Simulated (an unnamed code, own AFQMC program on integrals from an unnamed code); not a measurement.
# AlGeN (triplet): AFQMC on the coupled-cluster ladder at distance Al1–Ge2 = 2.636 Å, cc-pVDZ

How near does AFQMC come to the top of the ladder for AlGeN (triplet)?

Program: unnamed code, Gaussian basis, and an in-house AFQMC program on its integrals; all values are calculated. Level of theory: cc-pVDZ, frozen cores. These are calculated values, not measurements.

To be run: PBE (unrestricted); r2SCAN (unrestricted); PBE0 (unrestricted); B3LYP (unrestricted); wB97M-V (unrestricted); B2PLYP (unrestricted); CCSD(T) on UHF; CCSDT(Q) on UHF; Phaseless AFQMC, single-determinant trial on UHF; CCSD(T) on ROHF; CCSDT(Q) on ROHF; Phaseless AFQMC, CISD trial on ROHF; Phaseless AFQMC, single-determinant trial on ROHF.

6 further runs of the same task are left out: 6 that didn't finish. Runs told in other sessions of the task aren't counted.

### Step 1. What is computed

The geometry derives from a PBE0/def2-TZVP stationary point (not a proven minimum). One bond is set to the value named and the two fragments are kept rigid. No spin-orbit coupling is included. The filled d shell of Ge may be among the frozen orbitals whatever the setting's name suggests.

3 atoms, charge 0, spin multiplicity 3.

Atoms are counted from 1 here; the program's logs count them from 0.

Bond lengths: Al1–Ge2 2.636 Å, Ge2–N3 1.785 Å. Angles: Al1–Ge2–N3 126.2°.

### Step 2. PBE (unrestricted)

File in.yaml:

```yaml
crystal:
  periodic: [false, false, false]
  atoms:
    - {symbol: Al, position_ang: [0.000000, -0.268640, 2.130799]}
    - {symbol: Ge, position_ang: [0.000000, 0.276159, -0.448546]}
    - {symbol: N, position_ang: [0.000000, -0.914694, -1.778425]}
basis:
  gaussian: {orbitals: cc-pVDZ}
magnetization: {spin_polarized: true, initial_magnetization: 2}
hamiltonian: {xc: {name: PBE}}
output: {orbitals: {seedname: orbitals}}
```

On the command line:

```bash
$ dft run in.yaml --threads 1 --pin off --events-out ev --progress --plain --max-ram 1382MiB
```

What it wrote:

```text
Functional definition: PBE
  name "PBE"
  cite "Perdew, Burke & Ernzerhof, Phys. Rev. Lett. 77, 3865 (1996) doi:10.1103/PhysRevLett.77.3865"
  parent pbe
  parameter kappa = 0.804
  parameter beta = 0.06672455060314922
  exchange = pbe_x(kappa = kappa, mu = beta*pi^2/3)
  correlation = pbe_c(beta = beta)
647 factors; integrals over basis functions are off by at most 6.5e-4 eV
mean field evaluation 1: about -64560.1265 eV, gradient 6.5e1 eV
mean field evaluation 2: about -64255.2177 eV, gradient 1.2e2 eV
mean field evaluation 4: about -64516.2686 eV, gradient 7.6e1 eV
mean field evaluation 8: about -64585.9717 eV, gradient 2.7e0 eV
mean field evaluation 16: about -64586.0455 eV, gradient 1.3e-2 eV
mean field evaluation 32: about -64586.0489 eV, gradient 8.7e-2 eV
mean field evaluation 64: about -64585.4877 eV, gradient 5.4e0 eV
mean field evaluation 96: about -64585.4877 eV, gradient 5.4e0 eV
mean field evaluation 128: about -64585.6439 eV, gradient 4.8e-1 eV
mean field evaluation 160: about -64586.0567 eV, gradient 2.9e-2 eV
mean field evaluation 192: about -64585.8951 eV, gradient 7.2e-1 eV
mean field -64586.05787746 eV, -2373.4938489943 hartree, gradient 4.0e-6 eV, S^2 2.024589; 19 other end points of the search recorded, 0 dependent functions left out
reference -64586.05790708 eV, -2373.4938500827 hartree; 27, 25 occupied and 32, 34 virtual orbitals, 647 factors
Total energy: -64586.05790708 eV, -2373.4938500827 hartree
```

Run time: 12 s. Hardware: 1 thread of Intel Xeon 6975P-C (Granite Rapids), shared host.

From the report: ⟨S²⟩ of the determinant 2.025 (pure triplet: 2.00).

### Step 3. r2SCAN (unrestricted)

in.yaml: that of step 2 with these lines changed.

```diff
@@ -9,3 +9,2 @@
 magnetization: {spin_polarized: true, initial_magnetization: 2}
-hamiltonian: {xc: {name: PBE}}
-output: {orbitals: {seedname: orbitals}}
+hamiltonian: {xc: {name: r2SCAN}}
```

The command is unchanged.

What it wrote, cut to the lines that bear on the results:

```text
Functional definition: r2SCAN
  name "r2SCAN"
  cite "Furness, Kaplan, Ning, Perdew & Sun, J. Phys. Chem. Lett. 11, 8208 (2020) doi:10.1021/acs.jpclett.0c02405"
  cite "Furness, Kaplan, Ning, Perdew & Sun, J. Phys. Chem. Lett. 11, 9248 (2020) doi:10.1021/acs.jpclett.0c03077"
  parent r2scan
[...]
647 factors; integrals over basis functions are off by at most 6.5e-4 eV
[...]
mean field -64597.90629611 eV, -2373.9292703485 hartree, gradient 6.3e-6 eV, S^2 2.132660; 18 other end points of the search recorded, 0 dependent functions left out
reference -64597.90630768 eV, -2373.9292707737 hartree; 27, 25 occupied and 32, 34 virtual orbitals, 647 factors
Total energy: -64597.90630768 eV, -2373.9292707737 hartree
```

Run time: 38 s. Hardware: 1 thread of Intel Xeon 6975P-C (Granite Rapids), shared host.

From the report: ⟨S²⟩ of the determinant 2.133 (pure triplet: 2.00).

### Step 4. PBE0 (unrestricted)

in.yaml: that of step 3 with these lines changed.

```diff
@@ -9,2 +9,3 @@
 magnetization: {spin_polarized: true, initial_magnetization: 2}
-hamiltonian: {xc: {name: r2SCAN}}
+hamiltonian: {xc: {name: PBE0}}
+output: {orbitals: {seedname: orbitals}}
```

The command is unchanged.

What it wrote, cut to the lines that bear on the results:

```text
Functional definition: PBE0
  name "PBE0"
  cite "Adamo & Barone, J. Chem. Phys. 110, 6158 (1999) doi:10.1063/1.478522"
  cite "Perdew, Burke & Ernzerhof, Phys. Rev. Lett. 77, 3865 (1996) doi:10.1103/PhysRevLett.77.3865"
  parent pbe
[...]
647 factors; integrals over basis functions are off by at most 6.5e-4 eV
[...]
mean field -64587.77558554 eV, -2373.5569736019 hartree, gradient 1.5e-6 eV, S^2 2.153030; 5 other end points of the search recorded, 0 dependent functions left out
reference -64587.77560787 eV, -2373.5569744225 hartree; 27, 25 occupied and 32, 34 virtual orbitals, 647 factors
Total energy: -64587.77560787 eV, -2373.5569744225 hartree
```

Run time: 6 s. Hardware: 1 thread of Intel Xeon 6975P-C (Granite Rapids), shared host.

From the report: ⟨S²⟩ of the determinant 2.153 (pure triplet: 2.00).

### Step 5. B3LYP (unrestricted)

in.yaml: that of step 4 with these lines changed.

```diff
@@ -9,3 +9,2 @@
 magnetization: {spin_polarized: true, initial_magnetization: 2}
-hamiltonian: {xc: {name: PBE0}}
-output: {orbitals: {seedname: orbitals}}
+hamiltonian: {xc: {name: B3LYP}}
```

Same command.

What it wrote, cut to the lines that bear on the results:

```text
Functional definition: B3LYP
  name "B3LYP"
  cite "Stephens, Devlin, Chabalowski & Frisch, J. Phys. Chem. 98, 11623 (1994) doi:10.1021/j100096a001"
  cite "Becke, Phys. Rev. A 38, 3098 (1988) doi:10.1103/PhysRevA.38.3098"
  cite "Lee, Yang & Parr, Phys. Rev. B 37, 785 (1988) doi:10.1103/PhysRevB.37.785"
  cite "Vosko, Wilk & Nusair, Can. J. Phys. 58, 1200 (1980) doi:10.1139/p80-159"
[...]
647 factors; integrals over basis functions are off by at most 6.5e-4 eV
[...]
mean field -64601.55737126 eV, -2374.0634448856 hartree, gradient 1.8e-6 eV, S^2 2.091353; 7 other end points of the search recorded, 0 dependent functions left out
reference -64601.55756532 eV, -2374.0634520170 hartree; 27, 25 occupied and 32, 34 virtual orbitals, 647 factors
Total energy: -64601.55756532 eV, -2374.0634520170 hartree
```

It took 8.5 s on 1 thread of Intel Xeon 6975P-C (Granite Rapids), shared host.

From the report: ⟨S²⟩ of the determinant 2.091 (pure triplet: 2.00).

### Step 6. wB97M-V (unrestricted)

in.yaml: that of step 5 with these lines changed.

```diff
@@ -9,2 +9,3 @@
 magnetization: {spin_polarized: true, initial_magnetization: 2}
-hamiltonian: {xc: {name: B3LYP}}
+hamiltonian: {xc: {name: wB97M-V}}
+output: {orbitals: {seedname: orbitals}}
```

The command is unchanged.

What it wrote, cut to the lines that bear on the results:

```text
Functional definition: wB97M-V
  name "wB97M-V"
  cite "Mardirossian & Head-Gordon, J. Chem. Phys. 144, 214110 (2016) doi:10.1063/1.4952647"
  cite "Becke, J. Chem. Phys. 107, 8554 (1997) doi:10.1063/1.475007"
  cite "Vydrov & Van Voorhis, J. Chem. Phys. 133, 244103 (2010) doi:10.1063/1.3521275"
  # Of w^i u^j: cxij and so on, Table III.
[...]
  gx(w, u) = 1 - cx + cx01*u + cx10*w
  gss(w, u) = css00 + css04*u^4 + css10*w + css20*w^2 + css43*w^4*u^3
  gos(w, u) = cos00 + cos10*w + (cos20 + cos21*u)*w^2 + (cos60 + cos61*u)*w^6
[...]
      + integral(e_c_pw_mod_opposite_spin*gos(b97_w_opposite, b97_u_opposite)) + vv10(b, c)
647 factors; integrals over basis functions are off by at most 6.5e-4 eV
176 factors; integrals over basis functions are off by at most 1.4e-5 eV
[...]
mean field -64595.73405089 eV, -2373.8494418092 hartree, gradient 2.2e-6 eV, S^2 2.148917; 6 other end points of the search recorded, 0 dependent functions left out
reference -64595.73408426 eV, -2373.8494430354 hartree; 27, 25 occupied and 32, 34 virtual orbitals, 647 factors
Total energy: -64595.73408426 eV, -2373.8494430354 hartree
```

It took 27 s on 1 thread of Intel Xeon 6975P-C (Granite Rapids), shared host; peak memory 0.31 GiB.

From the report: ⟨S²⟩ of the determinant 2.149 (pure triplet: 2.00).

### Step 7. B2PLYP (unrestricted)

in.yaml: that of step 6 with these lines changed.

```diff
@@ -9,3 +9,3 @@
 magnetization: {spin_polarized: true, initial_magnetization: 2}
-hamiltonian: {xc: {name: wB97M-V}}
-output: {orbitals: {seedname: orbitals}}
+hamiltonian: {xc: {name: B2PLYP}}
+correlation: {electrons: outside_noble_gas}
```

Same command.

What it wrote, cut to the lines that bear on the results:

```text
Functional definition: B2PLYP
  name "B2PLYP"
  cite "Grimme, J. Chem. Phys. 124, 034108 (2006) doi:10.1063/1.2148954"
  cite "Becke, Phys. Rev. A 38, 3098 (1988) doi:10.1103/PhysRevA.38.3098"
  cite "Lee, Yang & Parr, Phys. Rev. B 37, 785 (1988) doi:10.1103/PhysRevB.37.785"
[...]
647 factors; integrals over basis functions are off by at most 6.5e-4 eV
[...]
mean field -64581.53746691 eV, -2373.3277269706 hartree, gradient 1.4e-9 eV, S^2 2.468421; 11 other end points of the search recorded, 0 dependent functions left out
20 core orbitals not correlated: weight in the atoms' cores, before any rotation towards them, 0.997 or more for the frozen orbitals, at most 0.005 for the correlated occupied ones
reference -64581.53759044 eV, -2373.3277315102 hartree; 7, 5 occupied and 32, 34 virtual orbitals, 647 factors
second order -7.87312058 eV of doubles, -0.00000000 eV of singles
Total energy: -64583.66333300 eV, -2373.4058511083 hartree
```

Run time: 20 s. Hardware: 1 thread of Intel Xeon 6975P-C (Granite Rapids), shared host.

From the report: ⟨S²⟩ of the determinant 2.468 (pure triplet: 2.00).

### Step 8. CCSD(T) on UHF

in.yaml: that of step 7 with these lines changed.

```diff
@@ -9,3 +9,2 @@
 magnetization: {spin_polarized: true, initial_magnetization: 2}
-hamiltonian: {xc: {name: B2PLYP}}
-correlation: {electrons: outside_noble_gas}
+correlation: {method: ccsd_t, electrons: outside_noble_gas, hamiltonian_folder: ham}
```

Same command.

What it wrote, cut to the lines that bear on the results:

```text
Functional definition: HF
  name "HF"
  cite "Fock, Z. Phys. 61, 126 (1930) doi:10.1007/BF01340294"
  parent pbe
[...]
647 factors; integrals over basis functions are off by at most 6.5e-4 eV
[...]
mean field -64534.40285506 eV, -2371.5955619341 hartree, gradient 2.7e-6 eV, S^2 2.949954; 38 other end points of the search recorded, 0 dependent functions left out
determinant -64534.40285506 eV, -2371.5955619341 hartree, with singles and doubles -64541.20617436 eV, -2371.8455793070 hartree
determinant -64534.37552943 eV, -2371.5945577358 hartree, with singles and doubles -64541.24177843 eV, -2371.8468877322 hartree
determinant -64534.26002847 eV, -2371.5903131537 hartree, with singles and doubles -64541.14538249 eV, -2371.8433452469 hartree
determinant -64534.02036758 eV, -2371.5815057786 hartree, with singles and doubles -64540.99257450 eV, -2371.8377296567 hartree
[...]
determinant -64533.56476376 eV, -2371.5647626468 hartree, with singles and doubles -64541.33353756 eV, -2371.8502598183 hartree
determinant -64533.30989207 eV, -2371.5553962849 hartree, with singles and doubles -64540.96995937 eV, -2371.8368985660 hartree
determinant -64533.30896615 eV, -2371.5553622582 hartree, with singles and doubles -64540.91022361 eV, -2371.8347033174 hartree
[...]
20 core orbitals not correlated: weight in the atoms' cores, before any rotation towards them, 0.998 or more for the frozen orbitals, at most 0.003 for the correlated occupied ones
reference -64533.56476376 eV, -2371.5647626468 hartree; 7, 5 occupied and 32, 34 virtual orbitals, 647 factors
second order -6.67947902 eV of doubles, -0.00000000 eV of singles
cycle   1  -7.76877801 eV  change   -4.2e-6 eV  update   9.7e-6
cycle   2  -7.76877946 eV  change   -1.4e-6 eV  update   6.9e-6
perturbative correction -0.44819799 eV, -0.0164709722 hartree
Total energy: -64541.78174120 eV, -2371.8667309982 hartree
```

Wall time 68 s (1 thread of Intel Xeon 6975P-C (Granite Rapids), shared host).

From the report: ⟨S²⟩ of the determinant 2.224 (pure triplet: 2.00); correlation -8.2170 eV; T1 0.055; largest double amplitude 0.12.

This run also writes the integrals to the folder ham.

### Step 9. CCSDT(Q) on UHF

in.yaml: that of step 8 with these lines changed.

```diff
@@ -9,2 +9,2 @@
 magnetization: {spin_polarized: true, initial_magnetization: 2}
-correlation: {method: ccsd_t, electrons: outside_noble_gas, hamiltonian_folder: ham}
+correlation: {method: ccsdt_q, electrons: outside_noble_gas}
```

Launched as before.

What it wrote, cut to the lines that bear on the results:

```text
Functional definition: HF
  name "HF"
  cite "Fock, Z. Phys. 61, 126 (1930) doi:10.1007/BF01340294"
  parent pbe
[...]
1135 factors; integrals over basis functions are off by at most 1.4e-7 eV
[...]
mean field -64534.40302906 eV, -2371.5955683286 hartree, gradient 2.9e-6 eV, S^2 2.949961; 38 other end points of the search recorded, 0 dependent functions left out
determinant -64534.40302906 eV, -2371.5955683286 hartree, with singles and doubles -64541.20634430 eV, -2371.8455855520 hartree
determinant -64534.37570214 eV, -2371.5945640827 hartree, with singles and doubles -64541.24194869 eV, -2371.8468939894 hartree
determinant -64534.26020618 eV, -2371.5903196846 hartree, with singles and doubles -64541.14555633 eV, -2371.8433516355 hartree
determinant -64534.02053710 eV, -2371.5815120083 hartree, with singles and doubles -64540.99274380 eV, -2371.8377358787 hartree
[...]
determinant -64533.56492428 eV, -2371.5647685460 hartree, with singles and doubles -64541.33370875 eV, -2371.8502661093 hartree
determinant -64533.31005915 eV, -2371.5554024252 hartree, with singles and doubles -64540.97013044 eV, -2371.8369048529 hartree
determinant -64533.30913473 eV, -2371.5553684532 hartree, with singles and doubles -64540.91039811 eV, -2371.8347097302 hartree
[...]
20 core orbitals not correlated: weight in the atoms' cores, before any rotation towards them, 0.998 or more for the frozen orbitals, at most 0.003 for the correlated occupied ones
reference -64533.56492428 eV, -2371.5647685460 hartree; 7, 5 occupied and 32, 34 virtual orbitals, 1135 factors
second order -6.67950604 eV of doubles, -0.00000000 eV of singles
cycle   1  -7.02583498 eV  change   -3.5e-1 eV  update   1.5e-1
[...]
cycle  62  -8.39556047 eV  change   -3.0e-7 eV  update   5.0e-7
perturbative correction -0.14088083 eV, -0.0051772749 hartree
Total energy: -64542.10136558 eV, -2371.8784769774 hartree
```

It took 2.1 min on 1 thread of Intel Xeon 6975P-C (Granite Rapids), shared host; peak memory 0.5 GiB.

From the report: ⟨S²⟩ of the determinant 2.224 (pure triplet: 2.00); correlation -8.5364 eV; T1 0.060; largest double amplitude 0.30.

### Step 10. Phaseless AFQMC, single-determinant trial on UHF

It reads the integrals that the CCSD(T) run on this determinant wrote.

On the command line:

```bash
$ afqmc ham --method phaseless --trial hf --walkers 120 --populations 1 --least-time 40 --time-step 0.005 --steps-per-block 20 --equilibration-blocks 112 --max-blocks 600 --target-error 0.00126 --factor-cut 1e-05 --start spin_pure --seed 2670 --taylor-order 6
```

What it wrote:

```text
orbitals 39  electrons 7 5  factors 298 of 647
reference energy -2371.56476265 Eh
CCSD correlation -0.28549727 Eh in 27 cycles, weight of the determinant in the CISD state 0.7495
energy of the start -2371.567971 Eh
 block  time / (1/Eh)  mean weight  energy / Eh
     1     0.100  1.0008  -2371.615457
     2     0.200  1.0007  -2371.662376
     3     0.300  1.0006  -2371.680759
     4     0.400  1.0005  -2371.701554
     5     0.500  1.0024  -2371.718141
     6     0.600  0.9985  -2371.710506
     7     0.700  1.0019  -2371.733425
     8     0.800  1.0008  -2371.766903
     9     0.900  1.0016  -2371.771628
    10     1.000  1.0020  -2371.776456
    18     1.800  0.9972  -2371.843404
    35     3.500  0.9993  -2371.839183
    52     5.200  0.9995  -2371.867143
    69     6.900  1.0001  -2371.854758
    86     8.600  1.0004  -2371.872986
   103    10.300  0.9998  -2371.886260
   120    12.000  0.9994  -2371.875634
   137    13.700  0.9996  -2371.892581
   154    15.400  0.9985  -2371.871640
   171    17.100  1.0006  -2371.845721
   188    18.800  1.0019  -2371.861143
   205    20.500  0.9998  -2371.835697
   222    22.200  1.0004  -2371.882807
   239    23.900  1.0006  -2371.854291
   256    25.600  1.0002  -2371.850710
   273    27.300  0.9990  -2371.832705
   290    29.000  1.0010  -2371.838618
   307    30.700  1.0015  -2371.841447
   324    32.400  0.9994  -2371.875191
   341    34.100  0.9999  -2371.902351
   358    35.800  1.0000  -2371.856715
   375    37.500  1.0015  -2371.860679
   392    39.200  0.9988  -2371.894722
   409    40.900  1.0001  -2371.896857
   426    42.600  1.0009  -2371.841237
   443    44.300  0.9978  -2371.921083
   460    46.000  0.9995  -2371.838525
   477    47.700  1.0006  -2371.861907
   494    49.400  1.0025  -2371.852456
   511    51.100  1.0010  -2371.852718
   528    52.800  1.0008  -2371.896286
   545    54.500  0.9995  -2371.836892
   562    56.200  1.0018  -2371.852780
   579    57.900  0.9994  -2371.871148
   596    59.600  1.0019  -2371.887791
   613    61.300  1.0010  -2371.860685
   630    63.000  1.0008  -2371.864743
   647    64.700  0.9985  -2371.862431
   664    66.400  1.0028  -2371.842411
   681    68.100  0.9990  -2371.845119
   698    69.800  0.9910  -2371.860368
blocks merged  error / Eh  count
     1  0.001115  600
     2  0.001470  300
     4  0.001834  150
     8  0.002266  75
    16  0.002665  37
    32  0.002784  18
    64  0.003230  9
energy -2371.862007 +/- 0.002784 Eh
```

Energy -64541.6532 ± 0.0758 eV. Caveats: constraint bias not in the error; error above the target.

### Step 11. CCSD(T) on ROHF

in.yaml: that of step 9 with these lines changed.

```diff
@@ -8,3 +8,3 @@
   gaussian: {orbitals: cc-pVDZ}
-magnetization: {spin_polarized: true, initial_magnetization: 2}
-correlation: {method: ccsdt_q, electrons: outside_noble_gas}
+magnetization: {spin_polarized: false, initial_magnetization: 2}
+correlation: {method: ccsd_t, electrons: outside_noble_gas, hamiltonian_folder: ham}
```

On the command line:

```bash
$ dft run in.yaml --threads 1 --pin off --events-out ev --progress --plain --max-ram 1382MiB
```

What it wrote, cut to the lines that bear on the results:

```text
Functional definition: HF
  name "HF"
  cite "Fock, Z. Phys. 61, 126 (1930) doi:10.1007/BF01340294"
  parent pbe
[...]
647 factors; integrals over basis functions are off by at most 6.5e-4 eV
[...]
mean field -64533.41122246 eV, -2371.5591201084 hartree, gradient 2.0e-6 eV, S^2 2.000000; 25 other end points of the search recorded, 0 dependent functions left out
[...]
determinant -64533.41122246 eV, -2371.5591201084 hartree, with singles and doubles -64540.86986124 eV, -2371.8332200276 hartree
determinant -64533.23597417 eV, -2371.5526798524 hartree, with singles and doubles -64541.30813048 eV, -2371.8493261251 hartree
determinant -64533.09405743 eV, -2371.5474645084 hartree, with singles and doubles -64541.21839730 eV, -2371.8460284916 hartree
determinant -64532.99535489 eV, -2371.5438372568 hartree, with singles and doubles -64541.09057327 eV, -2371.8413310454 hartree
[...]
determinant -64532.54642052 eV, -2371.5273392232 hartree, with singles and doubles -64541.19545416 eV, -2371.8451853468 hartree
determinant -64532.11077031 eV, -2371.5113293730 hartree, with singles and doubles -64540.78720701 eV, -2371.8301825407 hartree
[...]
unrestricted determinant -64534.40285506 eV, -2371.5955619341 hartree, S^2 2.9500
20 core orbitals not correlated: weight in the atoms' cores, before any rotation towards them, 0.998 or more for the frozen orbitals, at most 0.003 for the correlated occupied ones
reference -64532.99535489 eV, -2371.5438372568 hartree; 7, 5 occupied and 32, 34 virtual orbitals, 647 factors
second order -6.87205643 eV of doubles, -0.21782751 eV of singles
cycle   1  -8.37059537 eV  change    1.7e-6 eV  update   9.8e-6
[...]
cycle   3  -8.37059464 eV  change    1.4e-6 eV  update   4.7e-6
perturbative correction -0.66614885 eV, -0.0244805189 hartree
WARN: the results are in doubt because among natural orbitals full CI differs from the method by +0.100 eV
Total energy: -64542.03209838 eV, -2371.8759314549 hartree
In doubt: among natural orbitals full CI differs from the method by +0.100 eV
```

Wall time 49 s (1 thread of Intel Xeon 6975P-C (Granite Rapids), shared host).

From the report: correlation -9.0367 eV; T1 0.243; largest double amplitude 0.12. The program marks this result as in doubt; its last lines say why.

This run also writes the integrals to the folder ham.

[end of part 1 of 2]
